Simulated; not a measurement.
# Ta3N5: the cell at several levels of theory, part 3 of 4

Plane waves. The steps go on from the part before.

### 4 Relaxing with PBEsol

Start: the result of step 2.

The input, input.yaml:

```yaml
crystal:
  lattice:
    - [1.9506736017, -5.1525375389, 0.0]
    - [1.9506736017, 5.1525375389, 0.0]
    - [0.0, 0.0, 10.3405440998]
  atoms:
    - { symbol: Ta, position: [0.8022747077, 0.1977252923, 0.25] }
    - { symbol: Ta, position: [0.1977252923, 0.8022747077, 0.75] }
    - { symbol: Ta, position: [0.8666234391, 0.1333765609, 0.5595117774] }
    - { symbol: Ta, position: [0.1333765609, 0.8666234391, 0.0595117774] }
    - { symbol: Ta, position: [0.1333765609, 0.8666234391, 0.4404882226] }
    - { symbol: Ta, position: [0.8666234391, 0.1333765609, 0.9404882226] }
    - { symbol: "N", position: [0.2367475268, 0.7632524732, 0.25] }
    - { symbol: "N", position: [0.7632524732, 0.2367475268, 0.75] }
    - { symbol: "N", position: [0.953064918, 0.046935082, 0.1192404892] }
    - { symbol: "N", position: [0.046935082, 0.953064918, 0.6192404892] }
    - { symbol: "N", position: [0.046935082, 0.953064918, 0.8807595108] }
    - { symbol: "N", position: [0.953064918, 0.046935082, 0.3807595108] }
    - { symbol: "N", position: [0.691424607, 0.308575393, 0.0739309116] }
    - { symbol: "N", position: [0.308575393, 0.691424607, 0.5739309116] }
    - { symbol: "N", position: [0.308575393, 0.691424607, 0.9260690884] }
    - { symbol: "N", position: [0.691424607, 0.308575393, 0.4260690884] }
kpoints:
  mp_grid: { grid: [6, 6, 2] }
hamiltonian:
  xc: pbesol
scf:
  occupations: { method: fermi_dirac, width: 0.02 }
relax:
  f_tol: 0.005
  cell: {}
```

On the command line:

```console
> dft run input.yaml --threads 8 --pin off --max-ram 20275MiB --backend cpu --events-out ev --progress --plain --runs-dir out
```

The log of the run:

```text
Warning: RAYON_NUM_THREADS=8 ignored (pool sized by the plan → 8); use --threads N
Engine: dft, aarch64-unknown-linux-gnu
Pseudopotentials: kind: paw
Pseudopotential: Ta, paw, valence charge 13, recommended cutoff 420 eV (normal), Ta.paw
Pseudopotential: N, paw, valence charge 5, recommended cutoff 420 eV (normal), N.paw
Functional definition: PBEsol
  exchange = pbesol_x
  correlation = pbesol_c
Crystal: 16 atoms, lattice volume = 207.864 Å³
Basis set: ecut = 420 eV, 4117 PW (Γ), exchange–correlation on 80×80×144 points (8 copies of the dense FFT grid, shifted against one another)
Bands: 80, of which v1, the nominal top of the filled ones, is band 64 counted from 1 (63 counted from 0)
Symmetry: 8 space group operations
Space group: Cmcm (ITA 63), of the structure as read, at distance tolerance 5.9e-5 Å
k-points: 26 of 72
Non-local potential: Ta, projectors of the file, l = 0: 3, l = 1: 2, l = 2: 2, l = 3: 1
Non-local potential: N, projectors of the file, l = 0: 2, l = 1: 2, l = 2: 1
PAW form: soft (Blöchl's): semilocal exchange-correlation on the pseudo side does not see the compensation charge
PAW frozen core: Ta, regenerated for the run's functional, and the local potential with it (the file was generated under x = pbe(κ = 0.804, μ = 0.2195149727645171), c = pbe(β = 0.06672455060314922))
PAW frozen core: N, regenerated for the run's functional, and the local potential with it (the file was generated under x = pbe(κ = 0.804, μ = 0.2195149727645171), c = pbe(β = 0.06672455060314922))
PAW one-centre angular grid: Ta, 590 points (default); XC on 64 Gauss nodes
PAW one-centre angular grid: N, 110 points (default); XC on 64 Gauss nodes
Initial density: superposition of atomic densities (neutral atoms: chi_scale 0, normalization atom), corrected by the library's trained network
Initial wavefunctions: pseudopotential atomic-orbital guess
Functional: x = pbesol(κ = 0.804, μ = 0.12345679012345678), c = pbesol(β = 0.046)
SCF iter   1: F=—  HF=-62642.046055 eV  |F-HF|=—  |Δ(HF+E_count)|=         —  Δρ=1.27e-2  dr2=2.86e-1  ethr=1.77e-3  ⟨swp⟩=7.2  Hψ=7863  notcnv=0  defer=72
preconditioner: auto → Resta (q_TF=auto, 2.516 Å⁻¹)  ε∞=7.4  [insulator: Δε(μ)=1.089 eV  Ē_g=9.082 eV  σ=0.020 eV  W_gap=1.00  n_scr=68 (ndim 8)  ℏωp=23.0 eV  f_vac=0.063  D(μ)=0.00/eV (n_scr^D=0)  ε∞_Penn≈7.4]
SCF iter   2: F=—  HF=-62641.983584 eV  |F-HF|=—  |Δ(HF+E_count)|=   6.25e-2  Δρ=3.66e-3  dr2=1.99e-2  ethr=2.24e-4  ⟨swp⟩=2.0  Hψ=3436  notcnv=0  defer=255
SCF iter   3: F=—  HF=-62641.981361 eV  |F-HF|=—  |Δ(HF+E_count)|=   2.22e-3  Δρ=2.03e-3  dr2=5.72e-3  ethr=1.55e-5  ⟨swp⟩=2.0  Hψ=2754  notcnv=0  defer=256
SCF iter   4: F=—  HF=-62641.981068 eV  |F-HF|=—  |Δ(HF+E_count)|=   2.94e-4  Δρ=6.83e-4  dr2=1.15e-3  ethr=4.47e-6  ⟨swp⟩=2.2  Hψ=2766  notcnv=0  defer=256
SCF iter   5: F=—  HF=-62641.981002 eV  |F-HF|=—  |Δ(HF+E_count)|=   6.53e-5  Δρ=1.72e-4  dr2=8.92e-5  ethr=8.95e-7  ⟨swp⟩=2.3  Hψ=2849  notcnv=0  defer=256
SCF iter   6: F=—  HF=-62641.980909 eV  |F-HF|=—  |Δ(HF+E_count)|=   9.37e-5  Δρ=4.73e-5  dr2=1.21e-5  ethr=6.97e-8  ⟨swp⟩=2.0  Hψ=2797  notcnv=0  defer=256
SCF iter   7: F=—  HF=-62641.980918 eV  |F-HF|=—  |Δ(HF+E_count)|=   8.96e-6  Δρ=1.88e-5  dr2=1.47e-6  ethr=9.48e-9  ⟨swp⟩=2.0  Hψ=2689  notcnv=0  defer=256
SCF iter   8: F=—  HF=-62641.980919 eV  |F-HF|=—  |Δ(HF+E_count)|=   1.64e-6  Δρ=1.21e-5  dr2=3.90e-7  ethr=1.14e-9  ⟨swp⟩=2.0  Hψ=2865  notcnv=0  defer=256
SCF iter   9: F=—  HF=-62641.980919 eV  |F-HF|=—  |Δ(HF+E_count)|=   1.16e-7  Δρ=6.73e-6  dr2=1.16e-7  ethr=3.05e-10  ⟨swp⟩=2.0  Hψ=2860  notcnv=0  defer=256
SCF iter  10: F=-62641.980919 eV  HF=-62641.980919 eV  |F-HF|=8.29e-9  |Δ(HF+E_count)|=   3.22e-8  Δρ=1.73e-6  dr2=9.34e-9  ethr=7.81e-11  ⟨swp⟩=4.0  Hψ=6266  notcnv=0
SCF 1 converged in 10 iterations: F = -62641.980919 eV  dr2 = 9.34e-9
relax step   1: F+E_penalty+E_count = -62641.98091930 eV  Δ(F+E_penalty+E_count) = +0.000e0 eV  max|allowed force component| = 9.505e-2 eV/Å  Δτ_max = 0.0000 Å  P = -6.125 GPa  Ω = 207.864 Å³  (10 SCF iters, dr2 threshold 1.00e-7 eV, accepted)
Crystal: 16 atoms, lattice volume = 201.204 Å³
Basis set: ecut = 420 eV, 3929 PW (Γ), exchange–correlation on 80×80×144 points (8 copies of the dense FFT grid, shifted against one another)
Initial density: handed on by an earlier stage of this run
Initial wavefunctions: those handed on with the density
iter 1 solved again at ethr=6.10e-5 eV; its pass at ethr=3.10e-3 eV (dr2=7.81e-2 eV) is discarded
SCF iter   1: F=—  HF=-62642.110888 eV  |F-HF|=—  |Δ(HF+E_count)|=         —  Δρ=6.51e-3  dr2=8.60e-2  ethr=6.10e-5  ⟨swp⟩=3.6  Hψ=9123  notcnv=0  defer=2
preconditioner: auto → Resta (q_TF=auto, 2.530 Å⁻¹)  ε∞=7.2  [insulator: Δε(μ)=1.266 eV  Ē_g=9.387 eV  σ=0.020 eV  W_gap=1.00  n_scr=48 (ndim 8)  ℏωp=23.4 eV  f_vac=0.053  D(μ)=0.00/eV (n_scr^D=0)  ε∞_Penn≈7.2]
SCF iter   2: F=—  HF=-62642.090746 eV  |F-HF|=—  |Δ(HF+E_count)|=   2.01e-2  Δρ=2.05e-3  dr2=1.17e-2  ethr=6.10e-5  ⟨swp⟩=2.1  Hψ=3536  notcnv=0
SCF iter   3: F=—  HF=-62642.088492 eV  |F-HF|=—  |Δ(HF+E_count)|=   2.25e-3  Δρ=1.14e-3  dr2=4.29e-3  ethr=9.13e-6  ⟨swp⟩=2.3  Hψ=2881  notcnv=0
SCF iter   4: F=—  HF=-62642.087481 eV  |F-HF|=—  |Δ(HF+E_count)|=   1.01e-3  Δρ=3.03e-4  dr2=3.11e-4  ethr=3.35e-6  ⟨swp⟩=2.1  Hψ=3085  notcnv=0
SCF iter   5: F=—  HF=-62642.087502 eV  |F-HF|=—  |Δ(HF+E_count)|=   2.12e-5  Δρ=2.64e-4  dr2=1.68e-4  ethr=2.43e-7  ⟨swp⟩=2.0  Hψ=3110  notcnv=0
SCF iter   6: F=—  HF=-62642.087511 eV  |F-HF|=—  |Δ(HF+E_count)|=   8.67e-6  Δρ=5.09e-5  dr2=7.68e-6  ethr=1.31e-7  ⟨swp⟩=2.0  Hψ=3000  notcnv=0
SCF iter   7: F=-62642.087524 eV  HF=-62642.087523 eV  |F-HF|=9.88e-7  |Δ(HF+E_count)|=   1.22e-5  Δρ=1.46e-5  dr2=7.23e-7  ethr=1.25e-9  ⟨swp⟩=5.0  Hψ=7241  notcnv=0
SCF 2 converged in 7 iterations: F = -62642.087524 eV  dr2 = 7.23e-7
relax step   2: F+E_penalty+E_count = -62642.08752394 eV  Δ(F+E_penalty+E_count) = -1.066e-1 eV  max|allowed force component| = 3.294e-2 eV/Å  Δτ_max = 0.0147 Å  P = +2.097 GPa  Ω = 201.204 Å³  energy of the carried Pulay correction = +2.028e-2 eV  (7 SCF iters, dr2 threshold 1.60e-6 eV, accepted)
Crystal: 16 atoms, lattice volume = 202.904 Å³
Basis set: ecut = 420 eV, 3969 PW (Γ), exchange–correlation on 80×80×144 points (8 copies of the dense FFT grid, shifted against one another)
iter 1 solved again at ethr=4.34e-6 eV; its pass at ethr=3.10e-3 eV (dr2=5.55e-3 eV) is discarded
SCF iter   1: F=—  HF=-62642.095300 eV  |F-HF|=—  |Δ(HF+E_count)|=         —  Δρ=1.61e-3  dr2=4.85e-3  ethr=4.34e-6  ⟨swp⟩=3.4  Hψ=8518  notcnv=0  defer=3
preconditioner: auto → Resta (q_TF=auto, 2.527 Å⁻¹)  ε∞=7.3  [insulator: Δε(μ)=1.176 eV  Ē_g=9.300 eV  σ=0.020 eV  W_gap=1.00  n_scr=48 (ndim 8)  ℏωp=23.3 eV  f_vac=0.059  D(μ)=0.00/eV (n_scr^D=0)  ε∞_Penn≈7.3]
SCF iter   2: F=—  HF=-62642.094225 eV  |F-HF|=—  |Δ(HF+E_count)|=   1.07e-3  Δρ=6.13e-4  dr2=7.88e-4  ethr=3.79e-6  ⟨swp⟩=2.0  Hψ=3150  notcnv=0
SCF iter   3: F=—  HF=-62642.093968 eV  |F-HF|=—  |Δ(HF+E_count)|=   2.57e-4  Δρ=3.19e-4  dr2=2.65e-4  ethr=6.16e-7  ⟨swp⟩=2.2  Hψ=2911  notcnv=0
SCF iter   4: F=—  HF=-62642.093918 eV  |F-HF|=—  |Δ(HF+E_count)|=   5.00e-5  Δρ=7.26e-5  dr2=1.83e-5  ethr=2.07e-7  ⟨swp⟩=2.0  Hψ=3017  notcnv=0
SCF iter   5: F=—  HF=-62642.093926 eV  |F-HF|=—  |Δ(HF+E_count)|=   8.29e-6  Δρ=6.62e-5  dr2=1.06e-5  ethr=1.43e-8  ⟨swp⟩=2.0  Hψ=3104  notcnv=0
SCF iter   6: F=-62642.093927 eV  HF=-62642.093926 eV  |F-HF|=6.70e-7  |Δ(HF+E_count)|=   5.01e-8  Δρ=1.41e-5  dr2=5.94e-7  ethr=1.25e-9  ⟨swp⟩=3.6  Hψ=7897  notcnv=0
SCF 3 converged in 6 iterations: F = -62642.093927 eV  dr2 = 5.94e-7
relax step   3: F+E_penalty+E_count = -62642.09392685 eV  Δ(F+E_penalty+E_count) = -6.403e-3 eV  max|allowed force component| = 2.321e-2 eV/Å  Δτ_max = 0.0079 Å  P = -0.016 GPa  Ω = 202.904 Å³  energy of the carried Pulay correction = +1.504e-2 eV  (6 SCF iters, dr2 threshold 1.60e-6 eV, accepted)
[... 10 lines left out ...]
relax step   4: F+E_penalty+E_count = -62642.09434120 eV  Δ(F+E_penalty+E_count) = -4.144e-4 eV  max|allowed force component| = 1.461e-2 eV/Å  Δτ_max = 0.0029 Å  P = -0.068 GPa  Ω = 202.916 Å³  energy of the carried Pulay correction = +1.501e-2 eV  (5 SCF iters, dr2 threshold 3.14e-7 eV, accepted)
[... 9 lines left out ...]
relax step   5: F+E_penalty+E_count = -62642.09456034 eV  Δ(F+E_penalty+E_count) = -2.191e-4 eV  max|allowed force component| = 7.646e-3 eV/Å  Δτ_max = 0.0020 Å  P = -0.004 GPa  Ω = 202.869 Å³  energy of the carried Pulay correction = +1.515e-2 eV  (5 SCF iters, dr2 threshold 8.93e-8 eV, accepted)
[... 9 lines left out ...]
relax step   6: F+E_penalty+E_count = -62642.09458472 eV  Δ(F+E_penalty+E_count) = -2.438e-5 eV  max|allowed force component| = 1.360e-3 eV/Å  Δτ_max = 0.0005 Å  P = -0.001 GPa  Ω = 202.865 Å³  energy of the carried Pulay correction = +1.516e-2 eV  (5 SCF iters, dr2 threshold 3.65e-9 eV, accepted)
[... 9 lines left out ...]
relax step   7: F+E_penalty+E_count = -62642.08112441 eV  Δ(F+E_penalty+E_count) = +1.346e-2 eV  max|allowed force component| = 1.588e-3 eV/Å  Δτ_max = 0.0000 Å  P = -0.107 GPa  Ω = 202.865 Å³  stress off target by 1.14e-1 GPa  SCF on the basis re-selected at this cell (its energy is not comparable with the rows above)  (6 SCF iters)
[... 11 lines left out ...]
relax step   8: F+E_penalty+E_count = -62642.08141362 eV  Δ(F+E_penalty+E_count) = -2.892e-4 eV  max|allowed force component| = 1.069e-3 eV/Å  Δτ_max = 0.0002 Å  P = +0.000 GPa  Ω = 202.781 Å³  energy of the carried Pulay correction = +2.601e-4 eV  (5 SCF iters, dr2 threshold 3.27e-8 eV, accepted)
iter 1 solved again at ethr=4.02e-8 eV; its pass at ethr=3.10e-3 eV (dr2=5.14e-5 eV) is discarded
SCF iter   1: F=—  HF=-62642.081354 eV  |F-HF|=—  |Δ(HF+E_count)|=         —  Δρ=4.07e-6  dr2=3.28e-8  ethr=4.02e-8  ⟨swp⟩=4.4  Hψ=15615  notcnv=0
preconditioner: auto → Resta (q_TF=auto, 2.527 Å⁻¹)  ε∞=7.3  [insulator: Δε(μ)=1.197 eV  Ē_g=9.309 eV  σ=0.020 eV  W_gap=1.00  n_scr=48 (ndim 8)  ℏωp=23.3 eV  f_vac=0.058  D(μ)=0.00/eV (n_scr^D=0)  ε∞_Penn≈7.3]
SCF iter   2: F=—  HF=-62642.081244 eV  |F-HF|=—  |Δ(HF+E_count)|=   1.11e-4  Δρ=1.47e-6  dr2=5.58e-9  ethr=2.56e-11  ⟨swp⟩=3.0  Hψ=4425  notcnv=0
SCF iter   3: F=—  HF=-62642.081244 eV  |F-HF|=—  |Δ(HF+E_count)|=   2.63e-9  Δρ=9.09e-7  dr2=2.77e-9  ethr=4.36e-12  ⟨swp⟩=2.1  Hψ=2691  notcnv=0
SCF iter   4: F=—  HF=-62642.081244 eV  |F-HF|=—  |Δ(HF+E_count)|=   3.06e-9  Δρ=7.01e-7  dr2=1.27e-9  ethr=2.16e-12  ⟨swp⟩=2.0  Hψ=2971  notcnv=0
SCF iter   5: F=-62642.081244 eV  HF=-62642.081244 eV  |F-HF|=8.00e-11  |Δ(HF+E_count)|=  7.35e-10  Δρ=2.34e-7  dr2=1.22e-10  ethr=1.00e-12  ⟨swp⟩=3.5  Hψ=7837  notcnv=0
SCF 9 converged in 5 iterations: F = -62642.081244 eV  dr2 = 1.22e-10
relax step   9: F+E_penalty+E_count = -62642.08124375 eV  Δ(F+E_penalty+E_count) = +1.699e-4 eV  max|allowed force component| = 1.141e-3 eV/Å  Δτ_max = 0.0000 Å  P = -0.001 GPa  Ω = 202.781 Å³  stress off target by 4.04e-3 GPa  SCF on the basis re-selected at this cell (its energy is not comparable with the rows above)  (5 SCF iters)
basis re-selected at this cell: Δ(F+E_penalty+E_count) = +1.699e-4 eV, ΔP = -0.001 GPa vs the last step (what re-selecting the basis moved, of the pressure what is left beyond the Pulay correction that the steps carried, after the strain that the cell walked since its last selection, with what the two solves' SCF thresholds leave and, on support functions, any second-order correction that the steps lacked; it is no measure of the basis error at this ecutwfc). This SCF's stress stands 4.04e-3 GPa from its target on what of the cell is left free (relax.cell.stress_tol is 5.00e-2 GPa) and its largest allowed force component is 1.14e-3 eV/Å (relax.f_tol is 5.00e-3 eV/Å): within both
SCF converged after 5 iterations
Free energy (F): -62642.081244 eV
Harris-Foulkes:  -62642.081244 eV  (|F-HF|=8.00e-11)
Internal energy: -62642.081244 eV  (E = F + TS)
E sigma→0 (E₀):  -62642.081244 eV
Fermi energy:    12.486076 eV
--- Per-component energies (eV) ---
  E_band       = -999.040917
  E_kinetic    = 3491.589534
  E_local      = -7457.302859  (includes V_loc(G=0)·N_el)
  E_nonlocal   = 561.494536
  E_hartree    = 2633.847154
  E_xc         = -1894.125948
  E_vxc        = -1978.624444  (∫ρ·V_xc dr)
  E_paw        = -50860.656475  (= ΣΔE_a)
  E_vpaw       = -883.893010  (= ΣTr[D̂ρ^β])
  E_aug_tail   = 0.001724  (compensation charges beyond the density's cutoff)
  E_ewald      = -9118.491777
  E_core_change = 1.562867  (= ΣΔE_core)
  E_smearing   = -0.000000  (= −TS)
  E_closure    = 0.000000  (closes the sum)
  Σ components = -62642.081244   (vs F -62642.081244, Δ=0.00e0)
--- Forces (eV/Å), atoms counted from 1 ---
  atom   1  Ta    -0.00000000     0.00017452    -0.00000000
  atom   2  Ta     0.00000000    -0.00017452     0.00000000
  atom   3  Ta     0.00000000     0.00114112     0.00028261
  atom   4  Ta    -0.00000000    -0.00114112     0.00028261
  atom   5  Ta    -0.00000000    -0.00114112    -0.00028261
  atom   6  Ta     0.00000000     0.00114112    -0.00028261
  atom   7  N     -0.00000000     0.00000419    -0.00000000
  atom   8  N      0.00000000    -0.00000419     0.00000000
  atom   9  N     -0.00000000     0.00037019     0.00044638
  atom  10  N      0.00000000    -0.00037019     0.00044638
  atom  11  N      0.00000000    -0.00037019    -0.00044638
  atom  12  N     -0.00000000     0.00037019    -0.00044638
  atom  13  N     -0.00000000     0.00023758    -0.00013337
  atom  14  N      0.00000000    -0.00023758    -0.00013337
  atom  15  N      0.00000000    -0.00023758     0.00013337
  atom  16  N     -0.00000000     0.00023758     0.00013337
  max |Σ_I F_I| component: 1.91e-17 eV/Å
--- Stress (GPa, compression-positive) ---
       -0.004039      -0.000000       0.000000
       -0.000000       0.002297      -0.000000
        0.000000      -0.000000      -0.000964
  P = ⅓ Tr σ = -0.0009 GPa (-0.009 kbar)
--- Relaxed structure (7 steps of the walk, 7 accepted, 2 SCFs on fresh bases) ---
  F+E_penalty+E_count = -62642.08124375 eV   max|allowed force component| = 1.141e-3 eV/Å   (the final SCF, on the basis selected at the relaxed cell)
  cell:  # Å, volume = 202.7812 Å³
    - [1.9388213297998782, -5.107389749914949, 0.0]
    - [1.9388213297998782, 5.107389749914949, 0.0]
    - [0.0, 0.0, 10.239081191932197]
  atoms:
    - { symbol: Ta, position: [0.801214837332583, 0.19878516266741697, 0.25000000000000006] }
    - { symbol: Ta, position: [0.19878516266741697, 0.801214837332583, 0.7500000000000002] }
    - { symbol: Ta, position: [0.8663144816198112, 0.13368551838018883, 0.5593354925590548] }
    - { symbol: Ta, position: [0.13368551838018883, 0.8663144816198112, 0.059335492559054764] }
    - { symbol: Ta, position: [0.13368551838018883, 0.8663144816198112, 0.44066450744094543] }
    - { symbol: Ta, position: [0.8663144816198112, 0.13368551838018883, 0.9406645074409454] }
    - { symbol: N, position: [0.23584442103421138, 0.7641555789657886, 0.25000000000000006] }
    - { symbol: N, position: [0.7641555789657886, 0.23584442103421138, 0.7500000000000002] }
    - { symbol: N, position: [0.952982812458569, 0.04701718754143125, 0.11988825588299634] }
    - { symbol: N, position: [0.04701718754143125, 0.952982812458569, 0.6198882558829965] }
    - { symbol: N, position: [0.04701718754143125, 0.952982812458569, 0.8801117441170038] }
    - { symbol: N, position: [0.952982812458569, 0.04701718754143125, 0.3801117441170037] }
    - { symbol: N, position: [0.6913151165883982, 0.30868488341160183, 0.073329083393683] }
    - { symbol: N, position: [0.30868488341160183, 0.6913151165883982, 0.5733290833936832] }
    - { symbol: N, position: [0.30868488341160183, 0.6913151165883982, 0.9266709166063172] }
    - { symbol: N, position: [0.6913151165883982, 0.30868488341160183, 0.42667091660631706] }
```

It took 23 s on 8 threads of Arm Neoverse V2, shared host; peak memory 1.2 GiB.

Step by step:

| step | energy change (meV/atom) | largest force (eV/Å) | pressure (GPa) | volume (Å³/atom) |
| --- | --- | --- | --- | --- |
| 1 | 0.0 | 0.0951 | -6.13 | 12.992 |
| 2 | -6.7 | 0.0329 | 2.10 | 12.575 |
| 3 | -7.1 | 0.0232 | -0.02 | 12.682 |
| 4 | -7.1 | 0.0146 | -0.07 | 12.682 |
| 5 | -7.1 | 0.0076 | 0.00 | 12.679 |
| 6 | -7.1 | 0.0014 | 0.00 | 12.679 |
| 7 | -6.3 | 0.0016 | -0.11 | 12.679 |
| 8 | -6.3 | 0.0011 | 0.00 | 12.674 |
| 9 | -6.3 | 0.0011 | 0.00 | 12.674 |

Step 7 solves the same cell on a plane-wave basis chosen anew, so the energy can jump there without a move.

The table lists every geometry solved, with passes on a fresh basis, whose energies don't compare exactly with the rows above.

```
                       before   after   change
                a (Å)   3.901   3.878  -0.61 %
                b (Å)  10.305  10.215  -0.88 %
                c (Å)  10.341  10.239  -0.98 %
     volume (Å³/atom)  12.991  12.674  -2.45 %
shortest distance (Å)   1.958   1.947  -0.56 %
          space group    Cmcm    Cmcm     same
```

[end of part 3 of 4]
